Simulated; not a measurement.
# Ge₂H₃ (doublet): r2SCANh, wB97M-V over a scan of the distance Ge1–H3, cc-pVDZ

How well do these functionals follow the top wave-function level for Ge₂H₃ (doublet) over a scan of the distance Ge1–H3?

Computed with an electronic-structure code, Gaussian basis. Level: cc-pVDZ, all electrons in the functionals.

The runs, in order: r2SCANh, wB97M-V, at 1.225 Å; 1.416 Å; 1.548 Å; 1.683 Å; 1.897 Å; 2.141 Å; 2.456 Å; 2.857 Å; 3.339 Å; 4.203 Å; 5.378 Å.

25 further runs of the same task are left out: 1 for a known fault of the program, 1 for a mislabelled method, 15 that didn't finish, 8 set aside as unsound or not needed.

## (1) What is computed

The geometry derives from a PBE0/def2-TZVP stationary point (not a proven minimum). One bond is set to the value named and the two fragments are kept rigid. No spin-orbit coupling is included. The filled d shell of Ge may be among the frozen orbitals whatever the setting's name suggests; the logs give the count.

5 atoms, charge 0, spin multiplicity 2.

Atoms are counted from 1 here; the program's logs count them from 0.

Bond lengths: Ge1–Ge2 2.405 Å, Ge1–H3 1.548 Å, Ge1–H4 1.548 Å, Ge2–H5 1.595 Å. Angles: Ge2–Ge1–H3 130.0°, Ge2–Ge1–H4 123.8°, H3–Ge1–H4 106.2°, Ge1–Ge2–H5 87.5°.

No dispersion term is added; wB97M-V holds VV10 nonlocal correlation.

The geometry shown and the zero of energy belong to the point 1.548 Å. The yardstick, UCCSDT(Q), and other wave-function levels (R restricted, U unrestricted, valence and pair active spaces) come from earlier runs.

## (2) r2SCANh, 1.225 Å

The input, in.yaml:

```yaml
crystal:
  periodic: [false, false, false]
  atoms:
    - {symbol: Ge, position_ang: [0.000000, 0.014895, 1.182614]}
    - {symbol: Ge, position_ang: [0.000000, -0.032628, -1.221987]}
    - {symbol: H, position_ang: [0.000000, 0.969265, 1.950601]}
    - {symbol: H, position_ang: [0.000000, -1.253531, 2.069990]}
    - {symbol: H, position_ang: [0.000000, 1.562234, -1.183086]}
basis:
  gaussian: {orbitals: cc-pVDZ}
magnetization: {spin_polarized: true, initial_magnetization: 1}
hamiltonian: {xc: {name: r2SCANh}}
```

The run is started by

```bash
$ dft run in.yaml --threads 1 --pin off --events-out ev --progress --plain --max-ram 2393MiB
```

The log of the run, cut to the lines that bear on the results:

```text
Functional definition: r2SCANh
  name "r2SCANh"
  cite "Bursch, Neugebauer, Ehlert & Grimme, J. Chem. Phys. 156, 134105 (2022) doi:10.1063/5.0086040"
  cite "Furness, Kaplan, Ning, Perdew & Sun, J. Phys. Chem. Lett. 11, 8208 (2020) doi:10.1021/acs.jpclett.0c02405"
  cite "Furness, Kaplan, Ning, Perdew & Sun, J. Phys. Chem. Lett. 11, 9248 (2020) doi:10.1021/acs.jpclett.0c03077"
  parent r2scan
[...]
784 factors; integrals over basis functions are off by at most 1.2e-3 eV
[...]
mean field -113079.47325711 eV, -4155.5939941790 hartree, gradient 3.8e-5 eV, S^2 0.755804; 1 other end points of the search recorded, 0 dependent functions left out
reference -113079.47326716 eV, -4155.5939945483 hartree; 34, 33 occupied and 35, 36 virtual orbitals, 784 factors
Total energy: -113079.47326716 eV, -4155.5939945483 hartree
```

Wall time 6 s (1 thread of AMD EPYC 9R14, shared host).

From the report: ⟨S²⟩ of the determinant 0.756 (pure doublet: 0.75).

## (3) r2SCANh, 1.416 Å

The input, in.yaml:

```yaml
crystal:
  periodic: [false, false, false]
  atoms:
    - {symbol: Ge, position_ang: [0.000000, 0.013884, 1.181800]}
    - {symbol: Ge, position_ang: [0.000000, -0.033639, -1.222801]}
    - {symbol: H, position_ang: [0.000000, 1.117057, 2.069530]}
    - {symbol: H, position_ang: [0.000000, -1.254542, 2.069176]}
    - {symbol: H, position_ang: [0.000000, 1.561223, -1.183900]}
basis:
  gaussian: {orbitals: cc-pVDZ}
magnetization: {spin_polarized: true, initial_magnetization: 1}
hamiltonian: {xc: {name: r2SCANh}}
```

Same command.

The log of the run, cut to the lines that bear on the results:

```text
Functional definition: r2SCANh
  name "r2SCANh"
  cite "Bursch, Neugebauer, Ehlert & Grimme, J. Chem. Phys. 156, 134105 (2022) doi:10.1063/5.0086040"
  cite "Furness, Kaplan, Ning, Perdew & Sun, J. Phys. Chem. Lett. 11, 8208 (2020) doi:10.1021/acs.jpclett.0c02405"
  cite "Furness, Kaplan, Ning, Perdew & Sun, J. Phys. Chem. Lett. 11, 9248 (2020) doi:10.1021/acs.jpclett.0c03077"
  parent r2scan
[...]
785 factors; integrals over basis functions are off by at most 1.2e-3 eV
[...]
mean field -113080.68819545 eV, -4155.6386423393 hartree, gradient 4.6e-5 eV, S^2 0.755825; 1 other end points of the search recorded, 0 dependent functions left out
reference -113080.68820537 eV, -4155.6386427039 hartree; 34, 33 occupied and 35, 36 virtual orbitals, 785 factors
Total energy: -113080.68820537 eV, -4155.6386427039 hartree
```

Wall time 6 s (1 thread of AMD EPYC 9R14, shared host).

From the report: ⟨S²⟩ of the determinant 0.756 (pure doublet: 0.75).

## (4) r2SCANh, 1.548 Å

The input, in.yaml:

```yaml
crystal:
  periodic: [false, false, false]
  atoms:
    - {symbol: Ge, position_ang: [0.000000, 0.013184, 1.181237]}
    - {symbol: Ge, position_ang: [0.000000, -0.034339, -1.223364]}
    - {symbol: H, position_ang: [0.000000, 1.219299, 2.151804]}
    - {symbol: H, position_ang: [0.000000, -1.255242, 2.068613]}
    - {symbol: H, position_ang: [0.000000, 1.560523, -1.184463]}
basis:
  gaussian: {orbitals: cc-pVDZ}
magnetization: {spin_polarized: true, initial_magnetization: 1}
hamiltonian: {xc: {name: r2SCANh}}
```

Launched as before.

The log of the run, cut to the lines that bear on the results:

```text
Functional definition: r2SCANh
  name "r2SCANh"
  cite "Bursch, Neugebauer, Ehlert & Grimme, J. Chem. Phys. 156, 134105 (2022) doi:10.1063/5.0086040"
  cite "Furness, Kaplan, Ning, Perdew & Sun, J. Phys. Chem. Lett. 11, 8208 (2020) doi:10.1021/acs.jpclett.0c02405"
  cite "Furness, Kaplan, Ning, Perdew & Sun, J. Phys. Chem. Lett. 11, 9248 (2020) doi:10.1021/acs.jpclett.0c03077"
  parent r2scan
[...]
785 factors; integrals over basis functions are off by at most 1.2e-3 eV
[...]
mean field -113080.85754560 eV, -4155.6448658428 hartree, gradient 5.0e-5 eV, S^2 0.755840; 1 other end points of the search recorded, 0 dependent functions left out
reference -113080.85755549 eV, -4155.6448662060 hartree; 34, 33 occupied and 35, 36 virtual orbitals, 785 factors
Total energy: -113080.85755549 eV, -4155.6448662060 hartree
```

Wall time 6 s (1 thread of AMD EPYC 9R14, shared host).

From the report: ⟨S²⟩ of the determinant 0.756 (pure doublet: 0.75).

## (5) r2SCANh, 1.683 Å

The input, in.yaml:

```yaml
crystal:
  periodic: [false, false, false]
  atoms:
    - {symbol: Ge, position_ang: [0.000000, 0.012470, 1.180663]}
    - {symbol: Ge, position_ang: [0.000000, -0.035053, -1.223938]}
    - {symbol: H, position_ang: [0.000000, 1.323657, 2.235782]}
    - {symbol: H, position_ang: [0.000000, -1.255956, 2.068039]}
    - {symbol: H, position_ang: [0.000000, 1.559809, -1.185037]}
basis:
  gaussian: {orbitals: cc-pVDZ}
magnetization: {spin_polarized: true, initial_magnetization: 1}
hamiltonian: {xc: {name: r2SCANh}}
```

Launched as before.

The log of the run, cut to the lines that bear on the results:

```text
Functional definition: r2SCANh
  name "r2SCANh"
  cite "Bursch, Neugebauer, Ehlert & Grimme, J. Chem. Phys. 156, 134105 (2022) doi:10.1063/5.0086040"
  cite "Furness, Kaplan, Ning, Perdew & Sun, J. Phys. Chem. Lett. 11, 8208 (2020) doi:10.1021/acs.jpclett.0c02405"
  cite "Furness, Kaplan, Ning, Perdew & Sun, J. Phys. Chem. Lett. 11, 9248 (2020) doi:10.1021/acs.jpclett.0c03077"
  parent r2scan
[...]
786 factors; integrals over basis functions are off by at most 1.2e-3 eV
[...]
mean field -113080.73764164 eV, -4155.6404594534 hartree, gradient 2.2e-5 eV, S^2 0.755871; 1 other end points of the search recorded, 0 dependent functions left out
reference -113080.73765154 eV, -4155.6404598172 hartree; 34, 33 occupied and 35, 36 virtual orbitals, 786 factors
Total energy: -113080.73765154 eV, -4155.6404598172 hartree
```

It took 6.5 s on 1 thread of AMD EPYC 9R14, shared host.

From the report: ⟨S²⟩ of the determinant 0.756 (pure doublet: 0.75).

From 1.548 Å: +0.120 eV.

## (6) r2SCANh, 1.897 Å

The input, in.yaml:

```yaml
crystal:
  periodic: [false, false, false]
  atoms:
    - {symbol: Ge, position_ang: [0.000000, 0.011337, 1.179751]}
    - {symbol: Ge, position_ang: [0.000000, -0.036186, -1.224850]}
    - {symbol: H, position_ang: [0.000000, 1.489247, 2.369033]}
    - {symbol: H, position_ang: [0.000000, -1.257089, 2.067127]}
    - {symbol: H, position_ang: [0.000000, 1.558676, -1.185949]}
basis:
  gaussian: {orbitals: cc-pVDZ}
magnetization: {spin_polarized: true, initial_magnetization: 1}
hamiltonian: {xc: {name: r2SCANh}}
```

The command is unchanged.

The log of the run, cut to the lines that bear on the results:

```text
Functional definition: r2SCANh
  name "r2SCANh"
  cite "Bursch, Neugebauer, Ehlert & Grimme, J. Chem. Phys. 156, 134105 (2022) doi:10.1063/5.0086040"
  cite "Furness, Kaplan, Ning, Perdew & Sun, J. Phys. Chem. Lett. 11, 8208 (2020) doi:10.1021/acs.jpclett.0c02405"
  cite "Furness, Kaplan, Ning, Perdew & Sun, J. Phys. Chem. Lett. 11, 9248 (2020) doi:10.1021/acs.jpclett.0c03077"
  parent r2scan
[...]
786 factors; integrals over basis functions are off by at most 1.2e-3 eV
[...]
mean field -113080.25372705 eV, -4155.6226759200 hartree, gradient 7.5e-5 eV, S^2 0.756069; 1 other end points of the search recorded, 0 dependent functions left out
reference -113080.25373708 eV, -4155.6226762886 hartree; 34, 33 occupied and 35, 36 virtual orbitals, 786 factors
Total energy: -113080.25373708 eV, -4155.6226762886 hartree
```

Wall time 6 s (1 thread of AMD EPYC 9R14, shared host).

From the report: ⟨S²⟩ of the determinant 0.756 (pure doublet: 0.75).

From 1.548 Å: +0.604 eV.

## (7) r2SCANh, 2.141 Å

The input, in.yaml:

```yaml
crystal:
  periodic: [false, false, false]
  atoms:
    - {symbol: Ge, position_ang: [0.000000, 0.010045, 1.178711]}
    - {symbol: Ge, position_ang: [0.000000, -0.037478, -1.225890]}
    - {symbol: H, position_ang: [0.000000, 1.678050, 2.520963]}
    - {symbol: H, position_ang: [0.000000, -1.258381, 2.066087]}
    - {symbol: H, position_ang: [0.000000, 1.557384, -1.186989]}
basis:
  gaussian: {orbitals: cc-pVDZ}
magnetization: {spin_polarized: true, initial_magnetization: 1}
hamiltonian: {xc: {name: r2SCANh}}
```

Same command.

The log of the run, cut to the lines that bear on the results:

```text
Functional definition: r2SCANh
  name "r2SCANh"
  cite "Bursch, Neugebauer, Ehlert & Grimme, J. Chem. Phys. 156, 134105 (2022) doi:10.1063/5.0086040"
  cite "Furness, Kaplan, Ning, Perdew & Sun, J. Phys. Chem. Lett. 11, 8208 (2020) doi:10.1021/acs.jpclett.0c02405"
  cite "Furness, Kaplan, Ning, Perdew & Sun, J. Phys. Chem. Lett. 11, 9248 (2020) doi:10.1021/acs.jpclett.0c03077"
  parent r2scan
[...]
785 factors; integrals over basis functions are off by at most 1.2e-3 eV
[...]
mean field -113079.56006095 eV, -4155.5971841613 hartree, gradient 3.3e-5 eV, S^2 0.758124; 3 other end points of the search recorded, 0 dependent functions left out
reference -113079.56007114 eV, -4155.5971845358 hartree; 34, 33 occupied and 35, 36 virtual orbitals, 785 factors
Total energy: -113079.56007114 eV, -4155.5971845358 hartree
```

Run time: 7.5 s. Hardware: 1 thread of AMD EPYC 9R14, shared host.

From the report: ⟨S²⟩ of the determinant 0.758 (pure doublet: 0.75).

From 1.548 Å: +1.297 eV.

## (8) r2SCANh, 2.456 Å

The input, in.yaml:

```yaml
crystal:
  periodic: [false, false, false]
  atoms:
    - {symbol: Ge, position_ang: [0.000000, 0.008377, 1.177369]}
    - {symbol: Ge, position_ang: [0.000000, -0.039146, -1.227232]}
    - {symbol: H, position_ang: [0.000000, 1.921791, 2.717103]}
    - {symbol: H, position_ang: [0.000000, -1.260049, 2.064745]}
    - {symbol: H, position_ang: [0.000000, 1.555716, -1.188331]}
basis:
  gaussian: {orbitals: cc-pVDZ}
magnetization: {spin_polarized: true, initial_magnetization: 1}
hamiltonian: {xc: {name: r2SCANh}}
```

The command is unchanged.

The log of the run, cut to the lines that bear on the results:

```text
Functional definition: r2SCANh
  name "r2SCANh"
  cite "Bursch, Neugebauer, Ehlert & Grimme, J. Chem. Phys. 156, 134105 (2022) doi:10.1063/5.0086040"
  cite "Furness, Kaplan, Ning, Perdew & Sun, J. Phys. Chem. Lett. 11, 8208 (2020) doi:10.1021/acs.jpclett.0c02405"
  cite "Furness, Kaplan, Ning, Perdew & Sun, J. Phys. Chem. Lett. 11, 9248 (2020) doi:10.1021/acs.jpclett.0c03077"
  parent r2scan
[...]
785 factors; integrals over basis functions are off by at most 1.2e-3 eV
[...]
mean field -113078.73853866 eV, -4155.5669937739 hartree, gradient 9.6e-6 eV, S^2 1.009204; 2 other end points of the search recorded, 0 dependent functions left out
reference -113078.73854921 eV, -4155.5669941617 hartree; 34, 33 occupied and 35, 36 virtual orbitals, 785 factors
Total energy: -113078.73854921 eV, -4155.5669941617 hartree
```

Wall time 11 s (1 thread of AMD EPYC 9R14, shared host).

From the report: ⟨S²⟩ of the determinant 1.009 (pure doublet: 0.75).

From 1.548 Å: +2.119 eV.

## (9) r2SCANh, 2.857 Å

The input, in.yaml:

```yaml
crystal:
  periodic: [false, false, false]
  atoms:
    - {symbol: Ge, position_ang: [0.000000, 0.006254, 1.175660]}
    - {symbol: Ge, position_ang: [0.000000, -0.041269, -1.228941]}
    - {symbol: H, position_ang: [0.000000, 2.232078, 2.966793]}
    - {symbol: H, position_ang: [0.000000, -1.262172, 2.063036]}
    - {symbol: H, position_ang: [0.000000, 1.553593, -1.190040]}
basis:
  gaussian: {orbitals: cc-pVDZ}
magnetization: {spin_polarized: true, initial_magnetization: 1}
hamiltonian: {xc: {name: r2SCANh}}
```

Launched as before.

The log of the run, cut to the lines that bear on the results:

```text
Functional definition: r2SCANh
  name "r2SCANh"
  cite "Bursch, Neugebauer, Ehlert & Grimme, J. Chem. Phys. 156, 134105 (2022) doi:10.1063/5.0086040"
  cite "Furness, Kaplan, Ning, Perdew & Sun, J. Phys. Chem. Lett. 11, 8208 (2020) doi:10.1021/acs.jpclett.0c02405"
  cite "Furness, Kaplan, Ning, Perdew & Sun, J. Phys. Chem. Lett. 11, 9248 (2020) doi:10.1021/acs.jpclett.0c03077"
  parent r2scan
[...]
786 factors; integrals over basis functions are off by at most 1.2e-3 eV
[...]
mean field -113078.18673193 eV, -4155.5467152505 hartree, gradient 1.4e-5 eV, S^2 1.428818; 8 other end points of the search recorded, 0 dependent functions left out
reference -113078.18674305 eV, -4155.5467156592 hartree; 34, 33 occupied and 35, 36 virtual orbitals, 786 factors
Total energy: -113078.18674305 eV, -4155.5467156592 hartree
```

Wall time 24 s (1 thread of AMD EPYC 9R14, shared host).

From the report: ⟨S²⟩ of the determinant 1.429 (pure doublet: 0.75). The determinant is far from a pure spin state, so its energy mixes those of several spin states (harmless only where they are near-degenerate, as at dissociation).

From 1.548 Å: +2.671 eV.

## (10) r2SCANh, 3.339 Å

The input, in.yaml:

```yaml
crystal:
  periodic: [false, false, false]
  atoms:
    - {symbol: Ge, position_ang: [0.000000, 0.003702, 1.173607]}
    - {symbol: Ge, position_ang: [0.000000, -0.043821, -1.230994]}
    - {symbol: H, position_ang: [0.000000, 2.605041, 3.266918]}
    - {symbol: H, position_ang: [0.000000, -1.264724, 2.060983]}
    - {symbol: H, position_ang: [0.000000, 1.551041, -1.192093]}
basis:
  gaussian: {orbitals: cc-pVDZ}
magnetization: {spin_polarized: true, initial_magnetization: 1}
hamiltonian: {xc: {name: r2SCANh}}
```

Launched as before.

The log of the run, cut to the lines that bear on the results:

```text
Functional definition: r2SCANh
  name "r2SCANh"
  cite "Bursch, Neugebauer, Ehlert & Grimme, J. Chem. Phys. 156, 134105 (2022) doi:10.1063/5.0086040"
  cite "Furness, Kaplan, Ning, Perdew & Sun, J. Phys. Chem. Lett. 11, 8208 (2020) doi:10.1021/acs.jpclett.0c02405"
  cite "Furness, Kaplan, Ning, Perdew & Sun, J. Phys. Chem. Lett. 11, 9248 (2020) doi:10.1021/acs.jpclett.0c03077"
  parent r2scan
[...]
786 factors; integrals over basis functions are off by at most 1.2e-3 eV
[...]
mean field -113077.89881100 eV, -4155.5361343515 hartree, gradient 2.0e-5 eV, S^2 1.633628; 8 other end points of the search recorded, 0 dependent functions left out
reference -113077.89882260 eV, -4155.5361347777 hartree; 34, 33 occupied and 35, 36 virtual orbitals, 786 factors
Total energy: -113077.89882260 eV, -4155.5361347777 hartree
```

It took 41 s on 1 thread of AMD EPYC 9R14, shared host.

From the report: ⟨S²⟩ of the determinant 1.634 (pure doublet: 0.75). The determinant is far from a pure spin state, so its energy mixes those of several spin states (harmless only where they are near-degenerate, as at dissociation).

From 1.548 Å: +2.959 eV.

## (11) r2SCANh, 4.203 Å

The input, in.yaml:

```yaml
crystal:
  periodic: [false, false, false]
  atoms:
    - {symbol: Ge, position_ang: [0.000000, -0.000873, 1.169925]}
    - {symbol: Ge, position_ang: [0.000000, -0.048396, -1.234676]}
    - {symbol: H, position_ang: [0.000000, 3.273589, 3.804902]}
    - {symbol: H, position_ang: [0.000000, -1.269299, 2.057301]}
    - {symbol: H, position_ang: [0.000000, 1.546466, -1.195775]}
basis:
  gaussian: {orbitals: cc-pVDZ}
magnetization: {spin_polarized: true, initial_magnetization: 1}
hamiltonian: {xc: {name: r2SCANh}}
```

The command is unchanged.

The log of the run, cut to the lines that bear on the results:

```text
Functional definition: r2SCANh
  name "r2SCANh"
  cite "Bursch, Neugebauer, Ehlert & Grimme, J. Chem. Phys. 156, 134105 (2022) doi:10.1063/5.0086040"
  cite "Furness, Kaplan, Ning, Perdew & Sun, J. Phys. Chem. Lett. 11, 8208 (2020) doi:10.1021/acs.jpclett.0c02405"
  cite "Furness, Kaplan, Ning, Perdew & Sun, J. Phys. Chem. Lett. 11, 9248 (2020) doi:10.1021/acs.jpclett.0c03077"
  parent r2scan
[...]
787 factors; integrals over basis functions are off by at most 1.2e-3 eV
[...]
mean field -113077.75164045 eV, -4155.5307259337 hartree, gradient 2.2e-5 eV, S^2 1.746095; 10 other end points of the search recorded, 0 dependent functions left out
reference -113077.75165314 eV, -4155.5307263998 hartree; 34, 33 occupied and 35, 36 virtual orbitals, 787 factors
Total energy: -113077.75165314 eV, -4155.5307263998 hartree
```

Run time: 40 s. Hardware: 1 thread of AMD EPYC 9R14, shared host.

From the report: ⟨S²⟩ of the determinant 1.746 (pure doublet: 0.75). The determinant is far from a pure spin state, so its energy mixes those of several spin states (harmless only where they are near-degenerate, as at dissociation).

From 1.548 Å: +3.106 eV.

## (12) r2SCANh, 5.378 Å

The input, in.yaml:

```yaml
crystal:
  periodic: [false, false, false]
  atoms:
    - {symbol: Ge, position_ang: [0.000000, -0.007095, 1.164919]}
    - {symbol: Ge, position_ang: [0.000000, -0.054618, -1.239682]}
    - {symbol: H, position_ang: [0.000000, 4.182784, 4.536536]}
    - {symbol: H, position_ang: [0.000000, -1.275521, 2.052295]}
    - {symbol: H, position_ang: [0.000000, 1.540244, -1.200781]}
basis:
  gaussian: {orbitals: cc-pVDZ}
magnetization: {spin_polarized: true, initial_magnetization: 1}
hamiltonian: {xc: {name: r2SCANh}}
```

The command is unchanged.

The log of the run, cut to the lines that bear on the results:

```text
Functional definition: r2SCANh
  name "r2SCANh"
  cite "Bursch, Neugebauer, Ehlert & Grimme, J. Chem. Phys. 156, 134105 (2022) doi:10.1063/5.0086040"
  cite "Furness, Kaplan, Ning, Perdew & Sun, J. Phys. Chem. Lett. 11, 8208 (2020) doi:10.1021/acs.jpclett.0c02405"
  cite "Furness, Kaplan, Ning, Perdew & Sun, J. Phys. Chem. Lett. 11, 9248 (2020) doi:10.1021/acs.jpclett.0c03077"
  parent r2scan
[...]
785 factors; integrals over basis functions are off by at most 1.2e-3 eV
[...]
mean field -113077.72657473 eV, -4155.5298047855 hartree, gradient 4.0e-5 eV, S^2 1.758909; 10 other end points of the search recorded, 0 dependent functions left out
reference -113077.72658879 eV, -4155.5298053022 hartree; 34, 33 occupied and 35, 36 virtual orbitals, 785 factors
Total energy: -113077.72658879 eV, -4155.5298053022 hartree
```

Run time: 44 s. Hardware: 1 thread of AMD EPYC 9R14, shared host.

From the report: ⟨S²⟩ of the determinant 1.759 (pure doublet: 0.75). The determinant is far from a pure spin state, so its energy mixes those of several spin states (harmless only where they are near-degenerate, as at dissociation).

From 1.548 Å: +3.131 eV.

## (13) wB97M-V, 1.225 Å

The input, in.yaml:

```yaml
crystal:
  periodic: [false, false, false]
  atoms:
    - {symbol: Ge, position_ang: [0.000000, 0.014895, 1.182614]}
    - {symbol: Ge, position_ang: [0.000000, -0.032628, -1.221987]}
    - {symbol: H, position_ang: [0.000000, 0.969265, 1.950601]}
    - {symbol: H, position_ang: [0.000000, -1.253531, 2.069990]}
    - {symbol: H, position_ang: [0.000000, 1.562234, -1.183086]}
basis:
  gaussian: {orbitals: cc-pVDZ}
magnetization: {spin_polarized: true, initial_magnetization: 1}
hamiltonian: {xc: {name: wB97M-V}}
output: {orbitals: {seedname: orbitals}}
```

The command is unchanged.

The log of the run, cut to the lines that bear on the results:

```text
Functional definition: wB97M-V
  name "wB97M-V"
  cite "Mardirossian & Head-Gordon, J. Chem. Phys. 144, 214110 (2016) doi:10.1063/1.4952647"
  cite "Becke, J. Chem. Phys. 107, 8554 (1997) doi:10.1063/1.475007"
  cite "Vydrov & Van Voorhis, J. Chem. Phys. 133, 244103 (2010) doi:10.1063/1.3521275"
  # Of w^i u^j: cxij and so on, Table III.
[...]
  gx(w, u) = 1 - cx + cx01*u + cx10*w
[...]
784 factors; integrals over basis functions are off by at most 1.2e-3 eV
220 factors; integrals over basis functions are off by at most 4.3e-6 eV
[...]
mean field -113073.93752760 eV, -4155.3905598715 hartree, gradient 6.0e-5 eV, S^2 0.752162; 1 other end points of the search recorded, 0 dependent functions left out
reference -113073.93756375 eV, -4155.3905612002 hartree; 34, 33 occupied and 35, 36 virtual orbitals, 784 factors
Total energy: -113073.93756375 eV, -4155.3905612002 hartree
```

Wall time 12 s (1 thread of AMD EPYC 9R14, shared host); peak memory 0.35 GiB.

From the report: ⟨S²⟩ of the determinant 0.752 (pure doublet: 0.75).

(Part 1 of 3 ends here.)
